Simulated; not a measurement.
# GePHO (triplet): PBE, r2SCAN, PBE0, B3LYP, wB97M-V, B2PLYP over vertical spin and charge gaps, cc-pVDZ

How well do these functionals follow the top wave-function level for GePHO (triplet) over vertical spin and charge gaps?

Program: an electronic-structure code, Gaussian basis. Level of theory: cc-pVDZ, all electrons in the functionals, frozen cores in the correlation of double hybrids and RPA. These are calculated values, not measurements.

To be run: PBE, r2SCAN, PBE0, B3LYP, wB97M-V, B2PLYP, at charge 0, triplet; charge 0, singlet; charge 0, quintet; charge 1, doublet; charge 1, quartet.

7 further runs of the same task are left out: 1 for a known fault of the program, 6 set aside as unsound or not needed. Runs told in other sessions of the task aren't counted.

## (1) The geometry

The geometry is a PBE0/def2-TZVP stationary point (not a proven minimum). No spin-orbit coupling is included. The filled d shell of Ge may be among the frozen orbitals whatever the setting's name suggests.

4 atoms, charge 0, spin multiplicity 3.

Atoms are counted from 1 here; the program's logs count them from 0.

Bond lengths: Ge1–O2 1.807 Å, O2–P3 1.633 Å, P3–H4 1.432 Å. Angles: Ge1–O2–P3 130.7°, O2–P3–H4 96.2°.

No dispersion term is added; wB97M-V holds VV10 nonlocal correlation. B3LYP takes the VWN-RPA correlation.

The geometry shown and the zero of energy belong to the point charge 0, triplet. The yardstick, UCCSDT(Q), and other wave-function levels (R restricted, U unrestricted, valence and pair active spaces) come from earlier runs.

## (2) PBE, charge 0, triplet

The input, in.yaml:

```yaml
crystal:
  periodic: [false, false, false]
  atoms:
    - {symbol: Ge, position_ang: [0.000000, -0.042614, 1.059894]}
    - {symbol: O, position_ang: [0.000000, 0.574218, -0.638584]}
    - {symbol: P, position_ang: [0.000000, -0.227192, -2.061619]}
    - {symbol: H, position_ang: [0.000000, 0.937911, -2.894664]}
basis:
  gaussian: {orbitals: cc-pVDZ}
magnetization: {spin_polarized: true, initial_magnetization: 2}
hamiltonian: {xc: {name: PBE}}
output: {orbitals: {seedname: orbitals}}
```

Launch:

```console
dft run in.yaml --threads 1 --pin off --events-out ev --progress --plain --max-ram 4096MiB --backend cpu
```

Output, shortened:

```text
Functional definition: PBE
  name "PBE"
  cite "Perdew, Burke & Ernzerhof, Phys. Rev. Lett. 77, 3865 (1996) doi:10.1103/PhysRevLett.77.3865"
  parent pbe
[...]
830 factors; their error is unknown
[...]
mean field -67853.04676051 eV, -2493.5534760019 hartree, gradient 1.0e-5 eV, S^2 2.005835; 5 other end points of the search recorded, 0 dependent functions left out
reference -67853.04679223 eV, -2493.5534771673 hartree; 29, 27 occupied and 35, 37 virtual orbitals, 830 factors
Total energy: -67853.04679223 eV, -2493.5534771673 hartree
```

Run time: 4.4 s. Hardware: 1 thread of AMD EPYC 7R13, shared host; peak memory 0.26 GiB.

From the report: ⟨S²⟩ of the determinant 2.006 (pure triplet: 2.00).

## (3) PBE, charge 0, singlet

Edit in.yaml of step 2 so:

```diff
@@ -9,3 +9,3 @@
   gaussian: {orbitals: cc-pVDZ}
-magnetization: {spin_polarized: true, initial_magnetization: 2}
+magnetization: {spin_polarized: true, initial_magnetization: 0}
 hamiltonian: {xc: {name: PBE}}
```

Same command.

Output, shortened:

```text
Functional definition: PBE
  name "PBE"
  cite "Perdew, Burke & Ernzerhof, Phys. Rev. Lett. 77, 3865 (1996) doi:10.1103/PhysRevLett.77.3865"
  parent pbe
[...]
830 factors; their error is unknown
[...]
mean field -67853.04955254 eV, -2493.5535786069 hartree, gradient 6.3e-6 eV, S^2 0.702102; 20 other end points of the search recorded, 0 dependent functions left out
reference -67853.04958310 eV, -2493.5535797300 hartree; 28, 28 occupied and 36, 36 virtual orbitals, 830 factors
Total energy: -67853.04958310 eV, -2493.5535797300 hartree
```

It took 22 s on 1 thread of AMD EPYC 7R13, shared host; peak memory 0.26 GiB.

From the report: ⟨S²⟩ of the determinant 0.702 (pure singlet: 0.00). The determinant of PBE (⟨S²⟩ 0.70) is far from a pure spin state, so its energy mixes those of several spin states; that is harmless only where they are near-degenerate.

From charge 0, triplet: -0.1 kcal/mol.

## (4) PBE, charge 0, quintet

Edit in.yaml of step 3 so:

```diff
@@ -9,3 +9,3 @@
   gaussian: {orbitals: cc-pVDZ}
-magnetization: {spin_polarized: true, initial_magnetization: 0}
+magnetization: {spin_polarized: true, initial_magnetization: 4}
 hamiltonian: {xc: {name: PBE}}
```

Same command.

Output, shortened:

```text
Functional definition: PBE
  name "PBE"
  cite "Perdew, Burke & Ernzerhof, Phys. Rev. Lett. 77, 3865 (1996) doi:10.1103/PhysRevLett.77.3865"
  parent pbe
[...]
830 factors; their error is unknown
[...]
mean field -67849.53390769 eV, -2493.4243810416 hartree, gradient 4.9e-6 eV, S^2 6.004364; 7 other end points of the search recorded, 0 dependent functions left out
reference -67849.53393877 eV, -2493.4243821839 hartree; 30, 26 occupied and 34, 38 virtual orbitals, 830 factors
Total energy: -67849.53393877 eV, -2493.4243821839 hartree
```

Wall time 6.5 s (1 thread of AMD EPYC 7R13, shared host); peak memory 0.26 GiB.

From the report: ⟨S²⟩ of the determinant 6.004 (pure quintet: 6.00).

From charge 0, triplet: +81.0 kcal/mol.

## (5) PBE, charge 1, doublet

Edit in.yaml of step 4 so:

```diff
@@ -9,3 +9,4 @@
   gaussian: {orbitals: cc-pVDZ}
-magnetization: {spin_polarized: true, initial_magnetization: 4}
+total_charge: 1
+magnetization: {spin_polarized: true, initial_magnetization: 1}
 hamiltonian: {xc: {name: PBE}}
```

Same command.

Output, shortened:

```text
Functional definition: PBE
  name "PBE"
  cite "Perdew, Burke & Ernzerhof, Phys. Rev. Lett. 77, 3865 (1996) doi:10.1103/PhysRevLett.77.3865"
  parent pbe
[...]
830 factors; their error is unknown
[...]
mean field -67846.27538337 eV, -2493.3046324816 hartree, gradient 4.0e-5 eV, S^2 0.756469; 6 other end points of the search recorded, 0 dependent functions left out
reference -67846.27541474 eV, -2493.3046336344 hartree; 28, 27 occupied and 36, 37 virtual orbitals, 830 factors
Total energy: -67846.27541474 eV, -2493.3046336344 hartree
```

Run time: 4 s. Hardware: 1 thread of AMD EPYC 7R13, shared host; peak memory 0.26 GiB.

From the report: ⟨S²⟩ of the determinant 0.756 (pure doublet: 0.75).

From charge 0, triplet: +156.2 kcal/mol.

## (6) PBE, charge 1, quartet

Edit in.yaml of step 5 so:

```diff
@@ -10,3 +10,3 @@
 total_charge: 1
-magnetization: {spin_polarized: true, initial_magnetization: 1}
+magnetization: {spin_polarized: true, initial_magnetization: 3}
 hamiltonian: {xc: {name: PBE}}
```

Launched as before.

Output, shortened:

```text
Functional definition: PBE
  name "PBE"
  cite "Perdew, Burke & Ernzerhof, Phys. Rev. Lett. 77, 3865 (1996) doi:10.1103/PhysRevLett.77.3865"
  parent pbe
[...]
830 factors; their error is unknown
[...]
mean field -67843.48056396 eV, -2493.2019247628 hartree, gradient 8.1e-6 eV, S^2 3.754648; 7 other end points of the search recorded, 0 dependent functions left out
reference -67843.48059763 eV, -2493.2019259999 hartree; 29, 26 occupied and 35, 38 virtual orbitals, 830 factors
Total energy: -67843.48059763 eV, -2493.2019259999 hartree
```

Run time: 6.5 s. Hardware: 1 thread of AMD EPYC 7R13, shared host; peak memory 0.26 GiB.

From the report: ⟨S²⟩ of the determinant 3.755 (pure quartet: 3.75).

From charge 0, triplet: +220.6 kcal/mol.

## (7) r2SCAN, charge 0, triplet

Edit in.yaml of step 6 so:

```diff
@@ -9,5 +9,3 @@
   gaussian: {orbitals: cc-pVDZ}
-total_charge: 1
-magnetization: {spin_polarized: true, initial_magnetization: 3}
-hamiltonian: {xc: {name: PBE}}
-output: {orbitals: {seedname: orbitals}}
+magnetization: {spin_polarized: true, initial_magnetization: 2}
+hamiltonian: {xc: {name: r2SCAN}}
```

The command is unchanged.

Output, shortened:

```text
Functional definition: r2SCAN
  name "r2SCAN"
  cite "Furness, Kaplan, Ning, Perdew & Sun, J. Phys. Chem. Lett. 11, 8208 (2020) doi:10.1021/acs.jpclett.0c02405"
  cite "Furness, Kaplan, Ning, Perdew & Sun, J. Phys. Chem. Lett. 11, 9248 (2020) doi:10.1021/acs.jpclett.0c03077"
  parent r2scan
[...]
830 factors; their error is unknown
[...]
mean field -67865.91251501 eV, -2494.0262837588 hartree, gradient 6.7e-6 eV, S^2 2.012804; 5 other end points of the search recorded, 0 dependent functions left out
reference -67865.91252520 eV, -2494.0262841334 hartree; 29, 27 occupied and 35, 37 virtual orbitals, 830 factors
Total energy: -67865.91252520 eV, -2494.0262841334 hartree
```

Wall time 11 s (1 thread of AMD EPYC 7R13, shared host); peak memory 0.26 GiB.

From the report: ⟨S²⟩ of the determinant 2.013 (pure triplet: 2.00).

## (8) r2SCAN, charge 0, singlet

Edit in.yaml of step 7 so:

```diff
@@ -9,3 +9,4 @@
   gaussian: {orbitals: cc-pVDZ}
-magnetization: {spin_polarized: true, initial_magnetization: 2}
+magnetization: {spin_polarized: true, initial_magnetization: 0}
 hamiltonian: {xc: {name: r2SCAN}}
+output: {forces: true}
```

Launched as before.

Output:

```text
Functional definition: r2SCAN
  name "r2SCAN"
  cite "Furness, Kaplan, Ning, Perdew & Sun, J. Phys. Chem. Lett. 11, 8208 (2020) doi:10.1021/acs.jpclett.0c02405"
  cite "Furness, Kaplan, Ning, Perdew & Sun, J. Phys. Chem. Lett. 11, 9248 (2020) doi:10.1021/acs.jpclett.0c03077"
  parent r2scan
  parameter k0 = 0.174
  parameter k1 = 0.065
  parameter a1 = 4.9479
  exchange = r2scan_x(k0 = k0, k1 = k1, a1 = a1)
  correlation = r2scan_c
830 factors; their error is unknown
mean field evaluation 1: about -67855.8425 eV, gradient 3.9e1 eV
mean field evaluation 2: about -67744.1862 eV, gradient 1.3e2 eV
mean field evaluation 4: about -67860.9848 eV, gradient 2.1e1 eV
mean field evaluation 8: about -67865.5634 eV, gradient 7.0e-1 eV
mean field evaluation 16: about -67865.5450 eV, gradient 1.1e-4 eV
mean field evaluation 32: about -67865.8381 eV, gradient 1.4e-1 eV
mean field evaluation 64: about -67865.8476 eV, gradient 4.8e-1 eV
mean field evaluation 96: about -67865.8696 eV, gradient 2.3e-5 eV
mean field evaluation 128: about -67865.8696 eV, gradient 6.8e-5 eV
mean field -67865.86963150 eV, -2494.0247078190 hartree, gradient 3.6e-9 eV, S^2 1.011510; 9 other end points of the search recorded, 0 dependent functions left out
the calculation of the forces begins
reference -67865.86964163 eV, -2494.0247081912 hartree; 28, 28 occupied and 36, 36 virtual orbitals, 830 factors
Total energy: -67865.86964163 eV, -2494.0247081912 hartree
Atom 0 at     0.000000    -0.042614     1.059894 Å, force    -0.000000    -0.165183     0.520373 eV/Å
Atom 1 at     0.000000     0.574218    -0.638584 Å, force     0.000000     0.866252     0.770897 eV/Å
Atom 2 at     0.000000    -0.227192    -2.061619 Å, force     0.000000    -0.966497    -1.104265 eV/Å
Atom 3 at     0.000000     0.937911    -2.894664 Å, force    -0.000000     0.265428    -0.187005 eV/Å
Dipole moment:    -0.000000    -0.029310     0.056232 e Å
```

It took 38 s on 1 thread of AMD EPYC 7R13, shared host; peak memory 0.26 GiB.

From the report: ⟨S²⟩ of the determinant 1.012 (pure singlet: 0.00). The determinant of r2SCAN (⟨S²⟩ 1.01) is far from a pure spin state, so its energy mixes those of several spin states; that is harmless only where they are near-degenerate.

From charge 0, triplet: +1.0 kcal/mol.

## (9) r2SCAN, charge 0, quintet

Edit in.yaml of step 8 so:

```diff
@@ -9,3 +9,3 @@
   gaussian: {orbitals: cc-pVDZ}
-magnetization: {spin_polarized: true, initial_magnetization: 0}
+magnetization: {spin_polarized: true, initial_magnetization: 4}
 hamiltonian: {xc: {name: r2SCAN}}
```

Launched as before.

Output:

```text
Functional definition: r2SCAN
  name "r2SCAN"
  cite "Furness, Kaplan, Ning, Perdew & Sun, J. Phys. Chem. Lett. 11, 8208 (2020) doi:10.1021/acs.jpclett.0c02405"
  cite "Furness, Kaplan, Ning, Perdew & Sun, J. Phys. Chem. Lett. 11, 9248 (2020) doi:10.1021/acs.jpclett.0c03077"
  parent r2scan
  parameter k0 = 0.174
  parameter k1 = 0.065
  parameter a1 = 4.9479
  exchange = r2scan_x(k0 = k0, k1 = k1, a1 = a1)
  correlation = r2scan_c
830 factors; their error is unknown
mean field evaluation 1: about -67857.3826 eV, gradient 3.2e1 eV
mean field evaluation 2: about -67793.4435 eV, gradient 1.1e2 eV
mean field evaluation 4: about -67849.0538 eV, gradient 3.1e1 eV
mean field evaluation 8: about -67862.5523 eV, gradient 1.1e0 eV
mean field evaluation 16: about -67862.5389 eV, gradient 2.5e-3 eV
mean field evaluation 32: about -67862.1226 eV, gradient 4.4e0 eV
mean field -67862.53885814 eV, -2493.9023041559 hartree, gradient 6.1e-5 eV, S^2 6.011276; 4 other end points of the search recorded, 0 dependent functions left out
the calculation of the forces begins
reference -67862.53886821 eV, -2493.9023045256 hartree; 30, 26 occupied and 34, 38 virtual orbitals, 830 factors
Total energy: -67862.53886821 eV, -2493.9023045256 hartree
Atom 0 at     0.000000    -0.042614     1.059894 Å, force    -0.000000    -1.301634     2.712461 eV/Å
Atom 1 at     0.000000     0.574218    -0.638584 Å, force     0.000000     1.811116    -2.842352 eV/Å
Atom 2 at     0.000000    -0.227192    -2.061619 Å, force     0.000000    -0.860440     0.130682 eV/Å
Atom 3 at     0.000000     0.937911    -2.894664 Å, force    -0.000000     0.350959    -0.000791 eV/Å
Dipole moment:    -0.000000     0.067609    -0.638675 e Å
```

Run time: 11 s. Hardware: 1 thread of AMD EPYC 7R13, shared host; peak memory 0.26 GiB.

From the report: ⟨S²⟩ of the determinant 6.011 (pure quintet: 6.00).

From charge 0, triplet: +77.8 kcal/mol.

## (10) r2SCAN, charge 1, doublet

Edit in.yaml of step 9 so:

```diff
@@ -9,4 +9,4 @@
   gaussian: {orbitals: cc-pVDZ}
-magnetization: {spin_polarized: true, initial_magnetization: 4}
+total_charge: 1
+magnetization: {spin_polarized: true, initial_magnetization: 1}
 hamiltonian: {xc: {name: r2SCAN}}
-output: {forces: true}
```

Same command.

Output, shortened:

```text
Functional definition: r2SCAN
  name "r2SCAN"
  cite "Furness, Kaplan, Ning, Perdew & Sun, J. Phys. Chem. Lett. 11, 8208 (2020) doi:10.1021/acs.jpclett.0c02405"
  cite "Furness, Kaplan, Ning, Perdew & Sun, J. Phys. Chem. Lett. 11, 9248 (2020) doi:10.1021/acs.jpclett.0c03077"
  parent r2scan
[...]
830 factors; their error is unknown
[...]
mean field -67858.89984851 eV, -2493.7685730184 hartree, gradient 3.4e-5 eV, S^2 0.765231; 4 other end points of the search recorded, 0 dependent functions left out
reference -67858.89985920 eV, -2493.7685734114 hartree; 28, 27 occupied and 36, 37 virtual orbitals, 830 factors
Total energy: -67858.89985920 eV, -2493.7685734114 hartree
```

Run time: 9 s. Hardware: 1 thread of AMD EPYC 7R13, shared host; peak memory 0.26 GiB.

From the report: ⟨S²⟩ of the determinant 0.765 (pure doublet: 0.75).

From charge 0, triplet: +161.7 kcal/mol.

## (11) r2SCAN, charge 1, quartet

Edit in.yaml of step 10 so:

```diff
@@ -10,3 +10,3 @@
 total_charge: 1
-magnetization: {spin_polarized: true, initial_magnetization: 1}
+magnetization: {spin_polarized: true, initial_magnetization: 3}
 hamiltonian: {xc: {name: r2SCAN}}
```

Same command.

Output, shortened:

```text
Functional definition: r2SCAN
  name "r2SCAN"
  cite "Furness, Kaplan, Ning, Perdew & Sun, J. Phys. Chem. Lett. 11, 8208 (2020) doi:10.1021/acs.jpclett.0c02405"
  cite "Furness, Kaplan, Ning, Perdew & Sun, J. Phys. Chem. Lett. 11, 9248 (2020) doi:10.1021/acs.jpclett.0c03077"
  parent r2scan
[...]
830 factors; their error is unknown
[...]
mean field -67856.27204003 eV, -2493.6720028379 hartree, gradient 9.5e-6 eV, S^2 3.763023; 6 other end points of the search recorded, 0 dependent functions left out
reference -67856.27205068 eV, -2493.6720032294 hartree; 29, 26 occupied and 35, 38 virtual orbitals, 830 factors
Total energy: -67856.27205068 eV, -2493.6720032294 hartree
```

Wall time 13 s (1 thread of AMD EPYC 7R13, shared host); peak memory 0.26 GiB.

From the report: ⟨S²⟩ of the determinant 3.763 (pure quartet: 3.75).

From charge 0, triplet: +222.3 kcal/mol.

## (12) PBE0, charge 0, triplet

Edit in.yaml of step 11 so:

```diff
@@ -9,4 +9,4 @@
   gaussian: {orbitals: cc-pVDZ}
-total_charge: 1
-magnetization: {spin_polarized: true, initial_magnetization: 3}
-hamiltonian: {xc: {name: r2SCAN}}
+magnetization: {spin_polarized: true, initial_magnetization: 2}
+hamiltonian: {xc: {name: PBE0}}
+output: {orbitals: {seedname: orbitals}}
```

The command is unchanged.

Output, shortened:

```text
Functional definition: PBE0
  name "PBE0"
  cite "Adamo & Barone, J. Chem. Phys. 110, 6158 (1999) doi:10.1063/1.478522"
  cite "Perdew, Burke & Ernzerhof, Phys. Rev. Lett. 77, 3865 (1996) doi:10.1103/PhysRevLett.77.3865"
  parent pbe
[...]
692 factors; integrals over basis functions are off by at most 1.4e-3 eV
[...]
mean field -67855.10385043 eV, -2493.6290726618 hartree, gradient 1.2e-5 eV, S^2 2.008857; 1 other end points of the search recorded, 0 dependent functions left out
reference -67855.10387432 eV, -2493.6290735399 hartree; 29, 27 occupied and 35, 37 virtual orbitals, 692 factors
Total energy: -67855.10387432 eV, -2493.6290735399 hartree
```

It took 4 s on 1 thread of AMD EPYC 7R13, shared host; peak memory 0.26 GiB.

From the report: ⟨S²⟩ of the determinant 2.009 (pure triplet: 2.00).

## (13) PBE0, charge 0, singlet

Edit in.yaml of step 12 so:

```diff
@@ -9,4 +9,4 @@
   gaussian: {orbitals: cc-pVDZ}
-magnetization: {spin_polarized: true, initial_magnetization: 2}
+magnetization: {spin_polarized: true, initial_magnetization: 0}
 hamiltonian: {xc: {name: PBE0}}
-output: {orbitals: {seedname: orbitals}}
+output: {forces: true, orbitals: {seedname: orbitals}}
```

The command is unchanged.

Output:

```text
Functional definition: PBE0
  name "PBE0"
  cite "Adamo & Barone, J. Chem. Phys. 110, 6158 (1999) doi:10.1063/1.478522"
  cite "Perdew, Burke & Ernzerhof, Phys. Rev. Lett. 77, 3865 (1996) doi:10.1103/PhysRevLett.77.3865"
  parent pbe
  parameter a = 0.25
  parameter kappa = 0.804
  parameter beta = 0.06672455060314922
  exchange = (1 - a)*pbe_x(kappa = kappa, mu = beta*pi^2/3) + a*exact_x
  correlation = pbe_c(beta = beta)
692 factors; integrals over basis functions are off by at most 1.4e-3 eV
mean field evaluation 1: about -67845.7910 eV, gradient 3.6e1 eV
mean field evaluation 2: about -67758.0859 eV, gradient 1.2e2 eV
mean field evaluation 4: about -67853.2638 eV, gradient 1.1e1 eV
mean field evaluation 8: about -67854.5036 eV, gradient 2.6e-1 eV
mean field evaluation 16: about -67854.5796 eV, gradient 5.7e-4 eV
mean field evaluation 32: about -67855.0215 eV, gradient 7.4e-1 eV
mean field evaluation 64: about -67855.0131 eV, gradient 5.8e-1 eV
mean field evaluation 96: about -67855.0718 eV, gradient 1.1e-3 eV
mean field -67855.07183802 eV, -2493.6278962275 hartree, gradient 2.5e-8 eV, S^2 1.008326; 5 other end points of the search recorded, 0 dependent functions left out
the calculation of the forces begins
reference -67855.07186158 eV, -2493.6278970933 hartree; 28, 28 occupied and 36, 36 virtual orbitals, 692 factors
Total energy: -67855.07186158 eV, -2493.6278970933 hartree
Atom 0 at     0.000000    -0.042614     1.059894 Å, force    -0.000000    -0.128068     0.390756 eV/Å
Atom 1 at     0.000000     0.574218    -0.638584 Å, force    -0.000000     0.786984     0.807595 eV/Å
Atom 2 at     0.000000    -0.227192    -2.061619 Å, force     0.000000    -0.897943    -1.028135 eV/Å
Atom 3 at     0.000000     0.937911    -2.894664 Å, force     0.000000     0.239027    -0.170217 eV/Å
Dipole moment:    -0.000000    -0.041569     0.117842 e Å
```

It took 15 s on 1 thread of AMD EPYC 7R13, shared host; peak memory 0.26 GiB.

From the report: ⟨S²⟩ of the determinant 1.008 (pure singlet: 0.00). The determinant of PBE0 (⟨S²⟩ 1.01) is far from a pure spin state, so its energy mixes those of several spin states; that is harmless only where they are near-degenerate.

From charge 0, triplet: +0.7 kcal/mol.

The fields below are evaluated on a grid from the run's orbitals.

Frontier orbitals at PBE0/cc-pVDZ (alpha spin), with the share of their density that lies nearest to each atom:

```csv
orbital,energy (eV),lies on
HOMO-1,-7.75,P3 42 %; O2 28 %; H4 24 %
HOMO,-5.90,P3 68 %; O2 16 %; H4 10 %
LUMO,-2.31,Ge1 83 %; O2 14 %
```

ELF in a plane through or near 4 of the atoms.

Ten even steps from ' ' (0.00) to '@' (1.00):
```
                                                        
                  ..::::::..            ..              
                --++**####++::      ::++**++--..        
              ..++##%%@@@@##==    ..==##%%%%**==..      
              ..**%%@@@@@@%%**    ::**%%@@@@%%**::      
              ..**%%%%%%@@%%++    --##@@@@@@@@%%++::    
              ..==**==::::**==    --**####%%@@%%++::    
              ..==--::**==::==....--==----++##%%**--    
          ..==**##**..**++--****++::::==++--==****--    
        ..==%%@@@@@@++::..**%%####::::****++--****==..  
        ::##@@@@@@@@@@----%%**::%%--::####++--**##++..  
        --%%@@@@@@@@@@----##**..##--..--==::++##%%**..  
        ::##@@@@@@@@%%....##%%%%##::::--==++%%@@%%**::  
        ..++@@@@@@@@**  ..**%%##++..::++##%%@@@@%%**..  
          ..##%%@@%%--    ==**++--....++@@@@@@@@##++..  
            ..::--::        ..      ..==%%@@%%%%++::    
                                    ..==######**::      
                                    ..--++++--::        
                                                        
                                                        
```
The map spans 9.6 Å across and 6.5 Å up, centred on the molecule. Atoms in the plane (x, y in Å): Ge1 (2.2, 0.0), O2 (0.5, -0.3), P3 (-0.8, 0.7), H4 (-1.8, -0.4).

log10 of the density (e/Å³) in the same plane.

Values, 10 rows by 14 columns:
```
-4.0 -4.0 -4.0 -3.9 -3.1 -2.8 -2.7 -3.0 -3.3 -3.2 -3.1 -3.3 -3.6 -4.0
-4.0 -4.0 -4.0 -2.9 -2.0 -1.6 -1.6 -1.9 -2.4 -2.2 -2.2 -2.4 -2.9 -3.6
-4.0 -4.0 -3.5 -2.3 -1.4 -0.8 -0.7 -1.2 -1.8 -1.6 -1.4 -1.7 -2.3 -3.1
-4.0 -4.0 -3.0 -1.9 -0.8 -0.1  0.2 -0.6 -1.2 -0.8 -0.5 -0.9 -1.7 -2.6
-4.0 -3.8 -2.5 -1.3 -0.4  0.2  1.1  0.0 -0.2  0.1  1.2 -0.3 -1.3 -2.4
-4.0 -3.5 -2.3 -1.0  0.1  0.0 -0.2  0.7  0.5  0.3  1.9 -0.2 -1.2 -2.3
-4.0 -3.7 -2.5 -1.3 -0.6 -0.7 -0.8  0.2  0.1 -0.5 -0.3 -0.7 -1.5 -2.4
-4.0 -4.0 -3.0 -2.1 -1.6 -1.7 -1.6 -0.9 -1.0 -1.2 -1.0 -1.2 -1.8 -2.6
-4.0 -4.0 -3.9 -3.2 -2.8 -2.9 -3.0 -2.5 -2.3 -2.1 -1.9 -2.0 -2.5 -3.2
-4.0 -4.0 -4.0 -4.0 -4.0 -4.0 -4.0 -4.0 -3.4 -3.0 -2.8 -2.9 -3.3 -4.0
```
The map spans 9.6 Å across and 6.5 Å up, centred on the molecule. Atoms in the plane (x, y in Å): Ge1 (2.2, 0.0), O2 (0.5, -0.3), P3 (-0.8, 0.7), H4 (-1.8, -0.4).

On the surface of density 0.002 e/bohr³ the electrostatic potential runs from -0.99 V near O2 to 1.94 V near Ge1.

The spin density lies nearest to Ge1 47 % (beta excess); P3 40 %; O2 8 % (both signs).

[end of part 1 of 3]
